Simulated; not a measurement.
# TiO2: response to strain

Aim: deform TiO2 (zz strain of +1 %) and compute stress, forces and field gradients with LAPW, PAW and all-electron datasets made for the crystal.

Method: DFT LDA, scalar-relativistic.

## 1. The structure to begin with

Symmetry: P4_2/mnm, No. 136, tetragonal system. Conventional cell: a = 4.594 Å, b = 4.594 Å, c = 2.959 Å, α = 90.00°, β = 90.00°, γ = 90.00°. Ti (site symmetry mmm) is surrounded by 6 O at 1.94 to 1.99 Å. Around O (site symmetry m2m) lie 3 Ti at 1.94 to 1.99 Å.

Coordinates:

```xyz
6
Lattice="4.5940 0.0000 0.0000 0.0000 4.5940 0.0000 0.0000 0.0000 2.9590" Properties=species:S:1:pos:R:3 pbc="T T T"
Ti    0.0000    0.0000    0.0000
Ti    2.2970    2.2970    1.4795
O     1.4058    1.4058    0.0000
O     0.8912    3.7028    1.4795
O     3.1882    3.1882    0.0000
O     3.7028    0.8912    1.4795
```

Atoms are numbered in the order of the input: Ti1, Ti2, O3, O4, O5, O6.

## 2. After the deformation

Space group P4_2/mnm before, P4_2/mnm after.

## 3. Full-potential LAPW

Input file input.yaml:

```yaml
crystal:
  lattice:
    - [4.594, 0.0, 0.0]
    - [0.0, 4.594, 0.0]
    - [0.0, 0.0, 2.98859]
  atoms:
    - { symbol: Ti, position: [0.0, 0.0, 0.0] }
    - { symbol: Ti, position: [0.5, 0.5, 0.5] }
    - { symbol: O, position: [0.306, 0.306, 0.0] }
    - { symbol: O, position: [0.194, 0.806, 0.5] }
    - { symbol: O, position: [0.694, 0.694, 0.0] }
    - { symbol: O, position: [0.806, 0.194, 0.5] }
kpoints:
  mp_grid: { grid: [7, 7, 10] }
  band_path:
    path:
      - [0.0, 0.0, 0.0]
      - [0.0, 0.5, 0.0]
      - [0.5, 0.5, 0.0]
      - [0.0, 0.0, 0.0]
      - [0.0, 0.0, 0.5]
      - [0.0, 0.5, 0.5]
      - [0.5, 0.5, 0.5]
      - [0.0, 0.0, 0.5]
      - [0.0, 0.5, 0.0]
    npoints: 5
scf:
  occupations: { method: fermi_dirac, width: 0.05 }
hamiltonian:
  xc: lda
  pseudopotentials: { kind: all_electron, lapw: { basis_error: 0.0005 } }
output:
  forces: true
  stress: true
  eigenvalues: true
```

On the command line:

```sh
$ dft run input.yaml --threads 2 --pin off --max-ram 8192MiB --backend cpu --events-out ev --progress --plain --runs-dir out
```

The program printed, shortened:

```text
LAPW: plane waves up to 10.744 Å⁻¹, error target 5.0e-4 eV per atom; small_component_spin mean_spin; O in spheres of 0.910 Å, 8 of its electrons in bands, Dirac shells []; Ti in spheres of 1.045 Å, 20 of its electrons in bands, Dirac shells []
[...]
Pseudopotentials: kind: all_electron
Pseudopotential: Ti, LAPW, valence charge 20, Koelling and Harmon's equation, gaussian nucleus
Pseudopotential: O, LAPW, valence charge 8, Koelling and Harmon's equation, gaussian nucleus
Functional definition: SPW92
[...]
Crystal: 6 atoms, lattice volume = 63.074 Å³
Basis set: ecut = 439.8039376663347 eV, 1315 PW (Γ), exchange–correlation at level 2
Bands: 44, of which v1, the nominal top of the filled ones, is band 36 counted from 1 (35 counted from 0)
Symmetry: 16 space group operations
Space group: P42/mnm (ITA 136), of the structure as read, at distance tolerance 4.0e-5 Å
k-points: 60 of 490
[...]
SCF iter   1: F=—  HF=-54531.180999 eV  |F-HF|=—  |Δ(HF+E_count)|=         —  Δρ=1.68e-1  dr2=1.90e1  ethr=2.64e-2  ⟨swp⟩=2.0  Hψ=17058  notcnv=0
[...]
the basis was enlarged: its passes take 421.5 KiB over the memory plan, 2 of 2 planned eigensolver slots
[...]
SCF iter  12: F=-54521.793439 eV  HF=-54521.793439 eV  |F-HF|=5.25e-9  |Δ(HF+E_count)|=   4.08e-8  Δρ=3.37e-6  dr2=6.77e-9  ethr=1.36e-10  ⟨swp⟩=3.0  Hψ=8257  notcnv=0
[...]
NSCF: frozen V_eff on 41 k-points
SCF converged after 12 iterations
Free energy (F): -54521.793439 eV
[...]
E sigma→0 (E₀):  -54521.793439 eV
Fermi energy:    9.766960 eV
[...]
--- Forces (eV/Å), atoms counted from 1 ---
  atom   1  Ti     0.00000000    -0.00000000     0.00000000
  atom   2  Ti     0.00000000     0.00000000     0.00000000
  atom   3  O     -0.03499942    -0.03499942     0.00000000
  atom   4  O      0.03499942    -0.03499942     0.00000000
  atom   5  O      0.03499942     0.03499942     0.00000000
  atom   6  O     -0.03499942     0.03499942     0.00000000
[...]
--- Stress (GPa, compression-positive) ---
       -8.224223       0.000000       0.000000
        0.000000      -8.224223       0.000000
        0.000000       0.000000     -14.593150
  P = ⅓ Tr σ = -10.3472 GPa (-103.472 kbar)
--- Band table (eV; the first three rows and the last of 60) ---
[...]
```

It took 68 s on 2 threads of Arm Neoverse V1, shared host; peak memory 0.82 GiB.

This run gives: pressure -10.35 GPa; gap 1.80 eV, direct at Γ; largest force 0.049 eV/Å.

## 4. PAW with frozen cores

Input file input.yaml:

```yaml
crystal:
  lattice:
    - [4.594, 0.0, 0.0]
    - [0.0, 4.594, 0.0]
    - [0.0, 0.0, 2.98859]
  atoms:
    - { symbol: Ti, position: [0.0, 0.0, 0.0] }
    - { symbol: Ti, position: [0.5, 0.5, 0.5] }
    - { symbol: O, position: [0.306, 0.306, 0.0] }
    - { symbol: O, position: [0.194, 0.806, 0.5] }
    - { symbol: O, position: [0.694, 0.694, 0.0] }
    - { symbol: O, position: [0.806, 0.194, 0.5] }
kpoints:
  mp_grid: { grid: [7, 7, 10] }
scf:
  occupations: { method: fermi_dirac, width: 0.05 }
hamiltonian:
  xc: lda
  pseudopotentials: { kind: paw }
output:
  forces: true
  stress: true
  eigenvalues: true
  efg: { contact_densities: true }
  write_density: true
  write_potential: true
  elf: true
  volumetric_format: npy
```

On the command line:

```sh
$ dft run input.yaml --threads 2 --pin off --max-ram 8192MiB --backend cpu --events-out ev --progress --plain --runs-dir out
```

The program printed:

```text
Engine: dft
Pseudopotentials: kind: paw
Pseudopotential: Ti, paw, valence charge 12, recommended cutoff 420 eV (normal)
Pseudopotential: O, paw, valence charge 6, recommended cutoff 420 eV (normal)
[... 1 set-up line as earlier in the session ...]
  exchange = slater_x
  correlation = pw_c
Crystal: 6 atoms, lattice volume = 63.074 Å³
Basis set: ecut = 420 eV, 1217 PW (Γ)
Bands: 30, of which v1, the nominal top of the filled ones, is band 24 counted from 1 (23 counted from 0)
[... 2 set-up lines as earlier in the session ...]
k-points: 60 of 490
Non-local potential: Ti, projectors of the file, l = 0: 3, l = 1: 2, l = 2: 3, l = 3: 1
Non-local potential: O, projectors of the file, l = 0: 2, l = 1: 2, l = 2: 1
PAW form: soft (Blöchl's): semilocal exchange-correlation on the pseudo side does not see the compensation charge
PAW frozen core: Ti, regenerated for the run's functional, and the local potential with it (the file was generated under x = pbe(κ = 0.804, μ = 0.2195149727645171), c = pbe(β = 0.06672455060314922))
PAW frozen core: O, regenerated for the run's functional, and the local potential with it (the file was generated under x = pbe(κ = 0.804, μ = 0.2195149727645171), c = pbe(β = 0.06672455060314922))
PAW one-centre angular grid: Ti, 590 points (default); XC on 64 Gauss nodes
PAW one-centre angular grid: O, 110 points (default); XC on 64 Gauss nodes
Initial density: superposition of atomic densities (neutral atoms: chi_scale 0, normalization atom), corrected by the library's trained network
Initial wavefunctions: pseudopotential atomic-orbital guess
Functional: x = slater, c = lda
SCF iter   1: F=—  HF=-7130.354568 eV  |F-HF|=—  |Δ(HF+E_count)|=         —  Δρ=2.32e-2  dr2=3.24e-1  ethr=1.77e-3  ⟨swp⟩=5.0  Hψ=7204  notcnv=0
preconditioner: auto → Resta (q_TF=auto, 2.607 Å⁻¹)  ε∞=9.5  [insulator: Δε(μ)=1.553 eV  Ē_g=9.092 eV  σ=0.050 eV  W_gap=1.00  n_scr=18 (ndim 8)  ℏωp=26.4 eV  f_vac=0.018  D(μ)=0.00/eV (n_scr^D=0)  ε∞_Penn≈9.5]
SCF iter   2: F=—  HF=-7130.306363 eV  |F-HF|=—  |Δ(HF+E_count)|=   4.82e-2  Δρ=1.28e-2  dr2=8.21e-2  ethr=6.74e-4  ⟨swp⟩=2.0  Hψ=3253  notcnv=0  defer=49
SCF iter   3: F=—  HF=-7130.291541 eV  |F-HF|=—  |Δ(HF+E_count)|=   1.48e-2  Δρ=3.77e-3  dr2=6.31e-3  ethr=1.71e-4  ⟨swp⟩=2.0  Hψ=2776  notcnv=0  defer=49
SCF iter   4: F=—  HF=-7130.289827 eV  |F-HF|=—  |Δ(HF+E_count)|=   1.71e-3  Δρ=7.98e-4  dr2=3.19e-4  ethr=1.31e-5  ⟨swp⟩=2.0  Hψ=3337  notcnv=0  defer=49
SCF iter   5: F=—  HF=-7130.289793 eV  |F-HF|=—  |Δ(HF+E_count)|=   3.37e-5  Δρ=1.60e-4  dr2=1.86e-5  ethr=6.64e-7  ⟨swp⟩=2.4  Hψ=2590  notcnv=0  defer=49
SCF iter   6: F=—  HF=-7130.289793 eV  |F-HF|=—  |Δ(HF+E_count)|=   4.10e-7  Δρ=5.35e-5  dr2=1.54e-6  ethr=3.87e-8  ⟨swp⟩=2.5  Hψ=2968  notcnv=0  defer=49
SCF iter   7: F=-7130.289793 eV  HF=-7130.289793 eV  |F-HF|=2.69e-8  |Δ(HF+E_count)|=   1.24e-7  Δρ=1.12e-5  dr2=7.80e-8  ethr=2.08e-10  ⟨swp⟩=9.2  Hψ=12041  notcnv=0
SCF 1 converged in 7 iterations: F = -7130.289793 eV  dr2 = 7.80e-8
SCF converged after 7 iterations
Free energy (F): -7130.289793 eV
Harris-Foulkes:  -7130.289793 eV  (|F-HF|=2.69e-8)
Internal energy: -7130.289793 eV  (E = F + TS)
E sigma→0 (E₀):  -7130.289793 eV
Fermi energy:    9.495025 eV
--- Per-component energies (eV) ---
  E_band       = -407.824916
  E_kinetic    = 1238.269118
  E_local      = -3102.331013  (includes V_loc(G=0)·N_el)
  E_nonlocal   = 211.487259
  E_hartree    = 1171.522287
  E_xc         = -484.497470
  E_vxc        = -617.735666  (∫ρ·V_xc dr)
  E_paw        = -2580.141538  (= ΣΔE_a)
  E_vpaw       = -480.570483  (= ΣTr[D̂ρ^β])
  E_aug_tail   = 0.010214  (compensation charges beyond the density's cutoff)
  E_ewald      = -3585.648237
  E_core_change = 1.039587  (= ΣΔE_core)
  E_smearing   = -0.000000  (= −TS)
  E_closure    = -0.000000  (closes the sum)
  Σ components = -7130.289793   (vs F -7130.289793, Δ=0.00e0)
--- Forces (eV/Å), atoms counted from 1 ---
  atom   1  Ti    -0.00000000    -0.00000000     0.00000000
  atom   2  Ti    -0.00000000     0.00000000     0.00000000
  atom   3  O     -0.03183383    -0.03183383     0.00000000
  atom   4  O      0.03183383    -0.03183383     0.00000000
  atom   5  O      0.03183383     0.03183383     0.00000000
  atom   6  O     -0.03183383     0.03183383     0.00000000
  max |Σ_I F_I| component: 1.39e-17 eV/Å
--- Stress (GPa, compression-positive) ---
       -8.402279       0.000000       0.000000
        0.000000      -8.402279       0.000000
        0.000000       0.000000     -14.856992
  P = ⅓ Tr σ = -10.5538 GPa (-105.538 kbar)
--- PAW observables at the nuclei: V_zz in 10²¹ V/m², potentials from the cell's mean, atoms counted from 1 ---
  atom   1  Ti V_zz =    -2.269385   η = 0.0971   by run symmetry: allowed
            electrostatic potential = -2526.632209 V   contact ρ = 56426.168372 e/Å³
  atom   2  Ti V_zz =    -2.269385   η = 0.0971   by run symmetry: allowed
            electrostatic potential = -2526.632209 V   contact ρ = 56426.168372 e/Å³
  atom   3  O  V_zz =    +2.050343   η = 0.9463   by run symmetry: allowed
            electrostatic potential = -624.076232 V   contact ρ = 2125.273032 e/Å³
  atom   4  O  V_zz =    +2.050343   η = 0.9463   by run symmetry: allowed
            electrostatic potential = -624.076232 V   contact ρ = 2125.273032 e/Å³
  atom   5  O  V_zz =    +2.050343   η = 0.9463   by run symmetry: allowed
            electrostatic potential = -624.076232 V   contact ρ = 2125.273032 e/Å³
  atom   6  O  V_zz =    +2.050343   η = 0.9463   by run symmetry: allowed
            electrostatic potential = -624.076232 V   contact ρ = 2125.273032 e/Å³
--- Band table (eV; the first three rows and the last of 60) ---
  k-point 0: bands = ["-47.6729", "-47.6553", "-24.2993", "-24.2993", "-24.1343", "-24.1343", "-24.1154", "-24.0793", "-9.2801", "-8.0691", "-7.2975", "-7.2975", "2.8239", "3.2651", "3.6761", "4.7587", "4.7587", "6.0875", "6.0875", "6.5823", "7.8979", "8.1965", "8.1965", "8.6256", "10.4305", "10.7502", "10.9313", "11.0079", "11.0079", "12.9762"]
  k-point 1: bands = ["-47.6688", "-47.6521", "-24.2885", "-24.2885", "-24.1570", "-24.1326", "-24.1326", "-24.1234", "-9.1741", "-8.0090", "-7.3482", "-7.3482", "2.9676", "3.3743", "3.7902", "4.6558", "4.6558", "6.2820", "6.2881", "6.2881", "7.4752", "7.9879", "7.9879", "8.5759", "10.6817", "10.8428", "10.8627", "11.1516", "11.1516", "13.0314"]
  k-point 2: bands = ["-47.6579", "-47.6437", "-24.2646", "-24.2594", "-24.2594", "-24.2372", "-24.1291", "-24.1291", "-8.8839", "-7.8609", "-7.4800", "-7.4800", "3.3608", "3.6637", "4.1266", "4.5332", "4.5332", "5.6095", "6.6052", "6.6659", "6.6659", "7.4730", "7.4730", "8.3542", "10.7595", "11.0099", "11.1380", "11.4903", "11.4903", "12.7958"]
  k-point 59: bands = ["-47.6255", "-47.6255", "-24.5319", "-24.5303", "-24.1587", "-24.1566", "-24.1472", "-24.1469", "-7.9846", "-7.9152", "-7.6665", "-7.5944", "3.6936", "3.8810", "4.0606", "4.1971", "5.0492", "5.1807", "5.9760", "5.9808", "7.2876", "7.3329", "7.8716", "7.9363", "10.9115", "11.1346", "11.6505", "11.6509", "11.7678", "11.9905"]
```

It took 4.7 s on 2 threads of Arm Neoverse V1, shared host; peak memory 0.41 GiB.

Read from it: pressure -10.55 GPa; gap on the k mesh 1.80 eV; largest force 0.045 eV/Å; Vzz Ti1 -2.27 (η = 0.10), O3 2.05 (η = 0.95) (10²¹ V/m²).

Density in a lattice plane of the grid's cell (edges 4.59 and 4.59 Å, at 0.000 of the third edge), which holds Ti and O.

Values in e/Å³, 12 rows by 12 columns:
```
7.38 4.39 0.72 0.13 0.06 0.04 0.07 0.15 0.28 0.35 0.89 4.55
1.36 0.72 0.22 0.10 0.06 0.07 0.20 0.67 1.49 1.39 0.75 0.89
0.18 0.13 0.10 0.08 0.07 0.11 0.45 2.28 5.69 4.84 1.39 0.35
0.08 0.06 0.06 0.07 0.08 0.14 0.55 2.79 6.64 5.69 1.49 0.28
0.05 0.04 0.07 0.11 0.14 0.17 0.38 1.24 2.79 2.28 0.67 0.15
0.04 0.07 0.20 0.45 0.55 0.38 0.27 0.38 0.55 0.45 0.20 0.07
0.05 0.15 0.67 2.28 2.79 1.24 0.38 0.17 0.14 0.11 0.07 0.04
0.08 0.28 1.49 5.69 6.64 2.79 0.55 0.14 0.08 0.07 0.06 0.06
0.18 0.35 1.39 4.84 5.69 2.28 0.45 0.11 0.07 0.08 0.10 0.13
1.36 0.89 0.75 1.39 1.49 0.67 0.20 0.07 0.06 0.10 0.22 0.72
7.38 4.55 0.89 0.35 0.28 0.15 0.07 0.04 0.06 0.13 0.72 4.39
9.98 7.38 1.36 0.18 0.08 0.05 0.04 0.05 0.08 0.18 1.36 7.38
```
Columns run along the first of these edges and rows up along the second, over one cell in 12 and 12 even steps from the bottom left corner. Atoms in the plane (fractional): Ti at (0.00, 0.00), O at (0.31, 0.31), O at (0.69, 0.69).

ELF in the same plane.

Ten even steps from '0' (0.00) to '9' (0.82):
```
136741000000012332114773
677520000000135776522577
654200000001468999863245
221000000013689999997422
000000000014799876899731
000000000025899743699962
000000000014799865799962
000000111112589999999852
000012343221257999998631
001356787642124678765310
013689999975212234321000
025899999998521111100000
026999756899741000000000
026999634799852000000000
013799867899741000000000
222479999998631000000012
654236899986410000000245
677522567753100000002577
137741123321000000014763
015741000000000000014751
```
Columns run along the first of these edges and rows up along the second, over one cell in 24 and 20 even steps from the bottom left corner. Atoms in the plane (fractional): Ti at (0.00, 0.00), O at (0.31, 0.31), O at (0.69, 0.69).

Both are smooth fields of the valence electrons: close to the nuclei they are not physical.

The highest ELF values outside the cores: 0.83 in the shell around O, 0.6 Å from O.

[end of part 1 of 2]
